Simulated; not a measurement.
**Ba: energies, forces and stress near the listed structure**

How do energy, forces, pressure and gap of Ba change under moves of single atoms, further strains and shifts, swapped elements, other functionals? Each case is one self-consistent run.

Computed with an electronic-structure code (DFT PBEsol, scalar-relativistic, plane waves, PAW, unless a step's input says otherwise).

### 1 The system as given

Symmetry: Cmcm, No. 63, orthorhombic system. The conventional cell has a = 7.184 Å, b = 5.034 Å, c = 7.190 Å, α = 90.00°, β = 90.00°, γ = 90.00°. Ba (site symmetry m2m) is surrounded by 8 Ba at 4.37 to 4.41 Å.

Coordinates:

```cif
data_structure
_symmetry_space_group_name_H-M 'P 1'
_symmetry_Int_Tables_number 1
_cell_length_a 4.3858
_cell_length_b 4.3858
_cell_length_c 7.1900
_cell_angle_alpha 90.000
_cell_angle_beta 90.000
_cell_angle_gamma 70.041
_cell_volume 130.00
loop_
_atom_site_label
_atom_site_type_symbol
_atom_site_fract_x
_atom_site_fract_y
_atom_site_fract_z
_atom_site_occupancy
Ba1 Ba 0.74677 0.25323 0.25000 1
Ba2 Ba 0.25323 0.74677 0.75000 1
```

The structure comes from the Materials Project (structure only).

### 2 A change within a subgroup

Against the listed cell: strain xx, yy, zz, yz, xz, xy = +1.4, -0.6, +0.5, -0.3, +0.0, +0.0 %; atoms moved by 0.15 Å root mean square, at most 0.15 Å.

Input file input.yaml:

```yaml
crystal:
  lattice:
    - [3.6410887833, -2.5023565236, 0.0087336577]
    - [3.6410887833, 2.5023565236, -0.0087336577]
    - [0.0, -0.0249494568, 7.2239821932]
  atoms:
    - { symbol: Ba, position: [0.7461224292, 0.2538775708, 0.2291428097] }
    - { symbol: Ba, position: [0.2538775708, 0.7461224292, 0.7708571903] }
basis:
  ecutwfc: 420
kpoints:
  mp_grid: { grid: [10, 10, 6] }
hamiltonian:
  xc: pbesol
scf:
  occupations: { method: gaussian, width: 0.1 }
output:
  forces: true
  stress: true
  eigenvalues: true
```

Log, cut to the lines that bear on the results:

```text
Warning: RAYON_NUM_THREADS=1 ignored (pool sized by the plan → 1); use --threads N
[...]
Pseudopotentials: kind: paw
Pseudopotential: Ba, paw, valence charge 10, recommended cutoff 420 eV (normal), Ba.paw
Functional definition: PBEsol
[...]
Crystal: 2 atoms, lattice volume = 131.638 Å³
Basis set: ecut = 420 eV, 2561 PW (Γ), exchange–correlation on 60×60×100 points (8 copies of the dense FFT grid, shifted against one another)
Bands: 14, of which v1, the nominal top of the filled ones, is band 10 counted from 1 (9 counted from 0)
Symmetry: 4 space group operations
Space group: C2/m (ITA 12), of the structure as read, at distance tolerance 5.1e-5 Å
k-points: 172 of 600
[...]
SCF iter   1: F=—  HF=-11725.121121 eV  |F-HF|=—  |Δ(HF+E_count)|=         —  Δρ=1.55e-3  dr2=2.76e-3  ethr=1.77e-3  ⟨swp⟩=6.3  Hψ=15970  notcnv=0
[...]
SCF iter   6: F=-11725.121483 eV  HF=-11725.121483 eV  |F-HF|=6.20e-10  |Δ(HF+E_count)|=   5.29e-8  Δρ=1.82e-6  dr2=1.01e-8  ethr=5.00e-10  ⟨swp⟩=5.6  Hψ=12166  notcnv=0
[...]
SCF converged after 6 iterations
Free energy (F): -11725.121483 eV
[...]
E sigma→0 (E₀):  -11725.114923 eV
Entropy (-TS):   -0.013120 eV (-6.560 meV/atom)
Fermi energy:    5.373240 eV
[...]
--- Forces (eV/Å), atoms counted from 1 ---
  atom   1  Ba     0.00000000    -0.02115942     0.35136189
  atom   2  Ba     0.00000000     0.02115942    -0.35136189
[...]
--- Stress (GPa, compression-positive) ---
       -1.065605       0.000000       0.000000
        0.000000      -0.758201       0.038041
        0.000000       0.038041      -0.613026
  P = ⅓ Tr σ = -0.8123 GPa (-8.123 kbar)
--- Band table (eV; the first three rows and the last of 172) ---
  k-point 0: bands = ["-23.5267", "-23.4812", "-8.9072", "-8.6195", "-8.4691", "-8.4630", "-8.4622", "-8.4595", "2.6791", "4.5145", "6.1575", "6.4068", "7.1443", "7.2261"]
[...]
```

Wall time 17 s (1 thread of an Arm CPU, shared host); peak memory 0.53 GiB.

### 3 One element swapped, cell strained: Ba → Ca, first probe

Against the listed cell: Ca takes all sites of Ba, and lengths are scaled by 0.891 as a first guess of the size; strain xx, yy, zz, yz, xz, xy = +1.3, +1.3, +1.3, +0.0, +0.0, +0.0 %.

Input file input.yaml:

```yaml
crystal:
  lattice:
    - [3.2428503197, -2.2723991823, 0.0]
    - [3.2428503197, 2.2723991823, 0.0]
    - [0.0, 0.0, 6.4915671374]
  atoms:
    - { symbol: Ca, position: [0.74677397, 0.25322603, 0.25] }
    - { symbol: Ca, position: [0.25322603, 0.74677397, 0.75] }
basis:
  ecutwfc: 420
kpoints:
  mp_grid: { grid: [6, 6, 4] }
hamiltonian:
  xc: pbesol
scf:
  occupations: { method: gaussian, width: 0.1 }
output:
  forces: true
  stress: true
  eigenvalues: true
```

Log, cut to the lines that bear on the results:

```text
Warning: RAYON_NUM_THREADS=1 ignored (pool sized by the plan → 1); use --threads N
[...]
[... 1 set-up line as earlier in the session ...]
Pseudopotential: Ca, paw, valence charge 10, recommended cutoff 420 eV (normal), Ca.paw
[... 1 set-up line as earlier in the session ...]
[...]
Crystal: 2 atoms, lattice volume = 95.673 Å³
Basis set: ecut = 420 eV, 1897 PW (Γ), exchange–correlation on 54×54×90 points (8 copies of the dense FFT grid, shifted against one another)
Bands: 14, of which v1, the nominal top of the filled ones, is band 10 counted from 1 (9 counted from 0)
Symmetry: 8 space group operations
Space group: Cmcm (ITA 63), of the structure as read, at distance tolerance 4.6e-5 Å
k-points: 39 of 144
[...]
SCF iter   1: F=—  HF=-3587.315582 eV  |F-HF|=—  |Δ(HF+E_count)|=         —  Δρ=2.26e-3  dr2=6.08e-3  ethr=1.77e-3  ⟨swp⟩=6.9  Hψ=3565  notcnv=0
[...]
SCF iter   6: F=-3587.313648 eV  HF=-3587.313648 eV  |F-HF|=2.46e-9  |Δ(HF+E_count)|=   3.66e-8  Δρ=2.30e-6  dr2=8.25e-9  ethr=5.00e-10  ⟨swp⟩=6.3  Hψ=2817  notcnv=0
[...]
SCF converged after 6 iterations
Free energy (F): -3587.313648 eV
[...]
E sigma→0 (E₀):  -3587.303297 eV
Entropy (-TS):   -0.020701 eV (-10.350 meV/atom)
Fermi energy:    4.117843 eV
[...]
--- Forces (eV/Å), atoms counted from 1 ---
  atom   1  Ca     0.00000000    -0.02387866     0.00000000
  atom   2  Ca     0.00000000     0.02387866     0.00000000
[...]
--- Stress (GPa, compression-positive) ---
       -2.359240       0.000000       0.000000
        0.000000      -2.298702       0.000000
        0.000000       0.000000      -1.980363
  P = ⅓ Tr σ = -2.2128 GPa (-22.128 kbar)
--- Band table (eV; the first three rows and the last of 39) ---
  k-point 0: bands = ["-38.1124", "-38.1042", "-19.1990", "-19.1466", "-19.1164", "-19.1137", "-19.1129", "-19.1103", "0.2553", "3.2287", "3.9684", "5.4006", "6.1721", "6.2051"]
[...]
```

Wall time 2.7 s (1 thread of an Arm CPU, shared host); peak memory 0.32 GiB.

### 4 Substitution of an element, cell strained: Ba → Ca

Changes to input.yaml since step 3:

```diff
@@ -11,3 +11,3 @@
 kpoints:
-  mp_grid: { grid: [6, 6, 4] }
+  mp_grid: { grid: [12, 12, 8] }
 hamiltonian:
```

Log, cut to the lines that bear on the results:

```text
Warning: RAYON_NUM_THREADS=1 ignored (pool sized by the plan → 1); use --threads N
[...]
[... 3 set-up lines as earlier in the session ...]
[...]
Crystal: 2 atoms, lattice volume = 95.673 Å³
Basis set: ecut = 420 eV, 1897 PW (Γ), exchange–correlation on 54×54×90 points (8 copies of the dense FFT grid, shifted against one another)
Bands: 14, of which v1, the nominal top of the filled ones, is band 10 counted from 1 (9 counted from 0)
[... 2 set-up lines as earlier in the session ...]
k-points: 215 of 1152
[...]
SCF iter   1: F=—  HF=-3587.325254 eV  |F-HF|=—  |Δ(HF+E_count)|=         —  Δρ=2.24e-3  dr2=5.82e-3  ethr=1.77e-3  ⟨swp⟩=6.9  Hψ=19661  notcnv=0
[...]
SCF iter   6: F=-3587.323515 eV  HF=-3587.323515 eV  |F-HF|=1.04e-8  |Δ(HF+E_count)|=   6.40e-8  Δρ=3.50e-6  dr2=2.45e-8  ethr=5.00e-10  ⟨swp⟩=6.2  Hψ=15362  notcnv=0
[...]
SCF converged after 6 iterations
Free energy (F): -3587.323515 eV
[...]
E sigma→0 (E₀):  -3587.314813 eV
Entropy (-TS):   -0.017403 eV (-8.702 meV/atom)
Fermi energy:    4.106439 eV
[...]
--- Forces (eV/Å), atoms counted from 1 ---
  atom   1  Ca     0.00000000    -0.02398420     0.00000000
  atom   2  Ca     0.00000000     0.02398420     0.00000000
[...]
--- Stress (GPa, compression-positive) ---
       -2.237367       0.000000       0.000000
        0.000000      -2.247010       0.000000
        0.000000       0.000000      -2.197606
  P = ⅓ Tr σ = -2.2273 GPa (-22.273 kbar)
--- Band table (eV; the first three rows and the last of 215) ---
  k-point 0: bands = ["-38.1090", "-38.1008", "-19.1983", "-19.1412", "-19.1111", "-19.1100", "-19.1096", "-19.1091", "0.2554", "3.2298", "3.9677", "5.4028", "6.1730", "6.2080"]
[...]
```

Wall time 14 s (1 thread of an Arm CPU, shared host); peak memory 0.48 GiB.

### 5 A single atom displaced

The change: atom 2 (Ba) moved by 0.04 Å.

Input file input.yaml:

```yaml
crystal:
  lattice:
    - [3.59177373, -2.51690423, 0.0]
    - [3.59177373, 2.51690423, 0.0]
    - [0.0, 0.0, 7.19004518]
  atoms:
    - { symbol: Ba, position: [0.74677397, 0.25322603, 0.25] }
    - { symbol: Ba, position: [0.2594903444, 0.7530382844, 0.75] }
basis:
  ecutwfc: 420
kpoints:
  mp_grid: { grid: [10, 10, 6] }
hamiltonian:
  xc: pbesol
scf:
  occupations: { method: gaussian, width: 0.1 }
output:
  forces: true
  stress: true
  eigenvalues: true
  populations: true
```

Log, cut to the lines that bear on the results:

```text
Warning: RAYON_NUM_THREADS=1 ignored (pool sized by the plan → 1); use --threads N
[...]
[... 3 set-up lines as earlier in the session ...]
[...]
Crystal: 2 atoms, lattice volume = 129.998 Å³
Basis set: ecut = 420 eV, 2537 PW (Γ), exchange–correlation on 60×60×100 points (8 copies of the dense FFT grid, shifted against one another)
Bands: 14, of which v1, the nominal top of the filled ones, is band 10 counted from 1 (9 counted from 0)
[... 1 set-up line as earlier in the session ...]
Space group: P21/m (ITA 11), of the structure as read, at distance tolerance 5.1e-5 Å
k-points: 208 of 600
[...]
SCF iter   1: F=—  HF=-11725.184394 eV  |F-HF|=—  |Δ(HF+E_count)|=         —  Δρ=1.57e-3  dr2=2.78e-3  ethr=1.77e-3  ⟨swp⟩=6.3  Hψ=19177  notcnv=0
[...]
SCF iter   6: F=-11725.184577 eV  HF=-11725.184577 eV  |F-HF|=1.71e-9  |Δ(HF+E_count)|=   8.08e-8  Δρ=1.41e-6  dr2=2.24e-9  ethr=3.46e-10  ⟨swp⟩=3.9  Hψ=15384  notcnv=0
[...]
SCF converged after 6 iterations
Free energy (F): -11725.184577 eV
[...]
E sigma→0 (E₀):  -11725.178548 eV
Entropy (-TS):   -0.012057 eV (-6.028 meV/atom)
Fermi energy:    5.477927 eV
[...]
--- Forces (eV/Å), atoms counted from 1 ---
  atom   1  Ba     0.00542564    -0.02133389     0.00000000
  atom   2  Ba    -0.00542564     0.02133389     0.00000000
[...]
--- Stress (GPa, compression-positive) ---
       -0.888128       0.002074       0.000000
        0.002074      -0.851050       0.000000
        0.000000       0.000000      -0.895218
  P = ⅓ Tr σ = -0.8781 GPa (-8.781 kbar)
--- Band table (eV; the first three rows and the last of 208) ---
  k-point 0: bands = ["-23.4141", "-23.3765", "-8.7766", "-8.4893", "-8.3561", "-8.3561", "-8.3560", "-8.3555", "2.7498", "4.6103", "6.2187", "6.6237", "7.2428", "7.2936"]
[...]
--- Löwdin populations: 2 sites ---
  site symbol       q [e]
     0     Ba      9.4328
     1     Ba      9.4328
  spilling = 0.056721 (of n_electrons = 20.000000)
```

Run time: 26 s. Hardware: 1 thread of an Arm CPU, shared host; peak memory 0.57 GiB.

Per atom:

```
atom  Löwdin electrons
 Ba1              9.43
 Ba2              9.43
```

The Löwdin counts miss 1.13 of the 20 electrons, which the atomic orbitals do not span, so they are no charges.

### 6 One element swapped, cell strained: Ba → Sr, first probe

What differs from the listed cell: Sr takes all sites of Ba, and lengths are scaled by 0.944 as a first guess of the size; strain xx, yy, zz, yz, xz, xy = -1.1, -1.1, -1.1, +0.0, +0.0, +0.0 %.

Input file input.yaml:

```yaml
crystal:
  lattice:
    - [3.3543713524, -2.3505465768, 0.0]
    - [3.3543713524, 2.3505465768, 0.0]
    - [0.0, 0.0, 6.7148109505]
  atoms:
    - { symbol: Sr, position: [0.74677397, 0.25322603, 0.25] }
    - { symbol: Sr, position: [0.25322603, 0.74677397, 0.75] }
basis:
  ecutwfc: 420
kpoints:
  mp_grid: { grid: [6, 6, 4] }
hamiltonian:
  xc: pbesol
scf:
  occupations: { method: gaussian, width: 0.1 }
output:
  forces: true
  stress: true
  eigenvalues: true
```

Log, cut to the lines that bear on the results:

```text
Warning: RAYON_NUM_THREADS=1 ignored (pool sized by the plan → 1); use --threads N
[...]
[... 1 set-up line as earlier in the session ...]
Pseudopotential: Sr, paw, valence charge 10, recommended cutoff 420 eV (normal), Sr.paw
[... 1 set-up line as earlier in the session ...]
[...]
Crystal: 2 atoms, lattice volume = 105.887 Å³
Basis set: ecut = 420 eV, 2079 PW (Γ), exchange–correlation on 60×60×90 points (8 copies of the dense FFT grid, shifted against one another)
Bands: 14, of which v1, the nominal top of the filled ones, is band 10 counted from 1 (9 counted from 0)
[... 1 set-up line as earlier in the session ...]
Space group: Cmcm (ITA 63), of the structure as read, at distance tolerance 4.7e-5 Å
k-points: 39 of 144
[...]
SCF iter   1: F=—  HF=-6984.410968 eV  |F-HF|=—  |Δ(HF+E_count)|=         —  Δρ=1.56e-3  dr2=1.64e-3  ethr=1.77e-3  ⟨swp⟩=8.3  Hψ=3902  notcnv=0
[...]
SCF iter   6: F=-6984.412169 eV  HF=-6984.412169 eV  |F-HF|=5.73e-10  |Δ(HF+E_count)|=   4.29e-8  Δρ=1.62e-6  dr2=2.47e-9  ethr=4.90e-10  ⟨swp⟩=4.6  Hψ=3185  notcnv=0
[...]
SCF converged after 6 iterations
Free energy (F): -6984.412169 eV
[...]
E sigma→0 (E₀):  -6984.405162 eV
Entropy (-TS):   -0.014015 eV (-7.008 meV/atom)
Fermi energy:    5.265183 eV
[...]
--- Forces (eV/Å), atoms counted from 1 ---
  atom   1  Sr     0.00000000    -0.02718239     0.00000000
  atom   2  Sr     0.00000000     0.02718239     0.00000000
[...]
--- Stress (GPa, compression-positive) ---
       -0.611216       0.000000       0.000000
        0.000000      -0.429225       0.000000
        0.000000       0.000000      -0.598597
  P = ⅓ Tr σ = -0.5463 GPa (-5.463 kbar)
--- Band table (eV; the first three rows and the last of 39) ---
  k-point 0: bands = ["-31.1911", "-31.1728", "-13.3126", "-13.1565", "-13.0839", "-13.0832", "-13.0823", "-13.0818", "1.5385", "4.1989", "5.5066", "6.5027", "7.6226", "7.6778"]
[...]
```

It took 3.2 s on 1 thread of an Arm CPU, shared host; peak memory 0.33 GiB.

(Part 1 of 2 ends here.)
